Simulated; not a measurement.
**Sc2GaN: a trial structure relaxed**

Aim: relax a trial structure of Sc2GaN and see where it ends.

Program: an electronic-structure code. Level of theory: DFT PBE, scalar-relativistic, plane waves, PAW. These are calculated values, not measurements.

### 1 Starting point

The structure is orthorhombic, space group Pmm2 (No. 25). The conventional cell has a = 3.071 Å, b = 3.168 Å, c = 5.470 Å, α = 90.00°, β = 90.00°, γ = 90.00°. Sc (site symmetry mm2) has 4 Ga at 2.39 Å and 2 N at 2.39 Å in its first shell of neighbours. Sc (site symmetry mm2) is surrounded by 2 Ga at 2.37 Å and 4 N at 2.39 Å. Ga (site symmetry mm2) has 6 Sc at 2.37 to 2.39 Å in its first shell of neighbours. N (site symmetry mm2) is surrounded by 6 Sc at 2.39 Å.

Coordinates:

```
Sc Ga N
1.0
     3.07078    0.00000    0.00000
     0.00000    3.16849    0.00000
     0.00000    0.00000    5.46978
Sc Ga N
2 1 1
Direct
  0.50000 0.50000 0.16613
  0.50000 0.00000 0.66755
  0.00000 0.00000 0.99858
  0.00000 0.50000 0.50104
```

The cell is invented: species swapped into a database cell of Mo2CN (Pmm2, No. 25), with Sc on the Mo sites and Ga on the C sites. The dimensions are guesses.

### 2 A first look at the guess

input.yaml reads:

```yaml
crystal:
  lattice:
    - [3.07078396, 0.0, 0.0]
    - [0.0, 3.16849425, 0.0]
    - [0.0, 0.0, 5.46977683]
  atoms:
    - { symbol: Sc, position: [0.5, 0.5, 0.1661271] }
    - { symbol: Sc, position: [0.5, 0.0, 0.66755491] }
    - { symbol: Ga, position: [0.0, 0.0, 0.99858165] }
    - { symbol: "N", position: [0.0, 0.5, 0.50103635] }
basis:
  ecutwfc: 420
kpoints:
  mp_grid: { grid: [6, 6, 4] }
hamiltonian:
  xc: pbe
scf:
  occupations: { method: gaussian, width: 0.1 }
  lower_state_search: "off"
output:
  forces: true
  stress: true
  eigenvalues: true
```

Command:

```bash
dft run input.yaml --threads 1 --pin off --max-ram 2560MiB --backend cpu --events-out ev --progress --plain --runs-dir out
```

The program printed, shortened:

```text
Warning: RAYON_NUM_THREADS=1 ignored (pool sized by the plan → 1); use --threads N
[...]
Pseudopotentials: kind: paw
Pseudopotential: Sc, paw, valence charge 11, recommended cutoff 420 eV (normal), Sc.paw
Pseudopotential: Ga, paw, valence charge 13, recommended cutoff 420 eV (normal), Ga.paw
Pseudopotential: N, paw, valence charge 5, recommended cutoff 420 eV (normal), N.paw
Functional definition: PBE
[...]
Crystal: 4 atoms, lattice volume = 53.220 Å³
Basis set: ecut = 420 eV, 1047 PW (Γ), exchange–correlation on 48×48×80 points (8 copies of the dense FFT grid, shifted against one another)
Bands: 24, of which v1, the nominal top of the filled ones, is band 20 counted from 1 (19 counted from 0)
Symmetry: 4 space group operations
[...]
SCF converged after 8 iterations
Free energy (F): -8437.652286 eV
[...]
E sigma→0 (E₀):  -8437.643335 eV
Entropy (-TS):   -0.017901 eV (-4.475 meV/atom)
Fermi energy:    13.705544 eV
[...]
--- Forces (eV/Å), atoms counted from 1 ---
  atom   1  Sc     0.00000000     0.00000000     5.99886276
  atom   2  Sc     0.00000000     0.00000000    -6.75440675
  atom   3  Ga     0.00000000     0.00000000     0.65542909
  atom   4  N      0.00000000     0.00000000     0.10007111
[...]
--- Stress (GPa, compression-positive) ---
       40.372065       0.000000       0.000000
        0.000000      29.646412       0.000000
        0.000000       0.000000      39.162746
  P = ⅓ Tr σ = 36.3937 GPa (363.937 kbar)
--- Band table (eV; the first three rows and the last of 48) ---
[... band rows left out ...]
[...]
```

Run time: 11 s. Hardware: 1 thread of Intel Xeon at 2.50GHz (Skylake/Cascade Lake), shared host; peak memory 0.36 GiB.

The probe gives pressure 36.4 GPa, largest force 6.75 eV/Å, gap on this mesh none (metal). A cheap, loose relaxation comes first.

### 3 Spin check on a coarse mesh

input.yaml, as its differences from that of step 2:

```diff
@@ -9,3 +9,3 @@
     - { symbol: Ga, position: [0.0, 0.0, 0.99858165] }
-    - { symbol: "N", position: [0.0, 0.5, 0.50103635] }
+    - { symbol: "N", position: [0.0, 0.5, 0.50103635], spin: 1.0 }
 basis:
@@ -23 +23,4 @@
   eigenvalues: true
+  populations: true
+magnetization:
+  spin_polarized: true
```

Command:

```bash
dft run input.yaml --threads 1 --pin off --max-ram 2560MiB --backend cpu --events-out ev --progress --plain --runs-dir out
```

The program printed, shortened:

```text
[...]
SCF converged after 22 iterations
Magnetization: -0.0000 μB (20.0000 up, 20.0000 down)
Absolute magnetization: 0.0000 μB (∫|ρ↑−ρ↓|, with the PAW one-centre terms)
Spin contamination: 0.0000 ħ² per cell (⟨S²⟩ above its minimum at these occupations)
[...]
        0.000000      29.646102       0.000000
        0.000000       0.000000      39.162906
  P = ⅓ Tr σ = 36.3938 GPa (363.938 kbar)
--- Band table (eV; the first three rows and the last of 96) ---
[... band rows left out ...]
[...]
--- Löwdin populations: 4 sites ---
  site symbol       q [e]    m [muB]
     0     Sc     10.4439     0.0000
     1     Sc     10.2016    -0.0000
     2     Ga     13.4893    -0.0000
     3      N      5.7714     0.0000
  spilling = 0.002345 (of n_electrons = 40.000000)
```

Wall time 55 s (1 thread of Intel Xeon at 2.50GHz (Skylake/Cascade Lake), shared host); peak memory 0.41 GiB.

By site:

```csv
atom,Löwdin electrons
Sc1,10.44
Sc2,10.20
Ga3,13.49
N4,5.77
```

The same cell is solved with trial moments on N. The largest site moment that stays is 0.00 μB and the cell's total 0.00 μB. The workflow keeps spin only above 0.25 μB on a site, so the next run goes without spin.

(Part 1 of 3 ends here.)
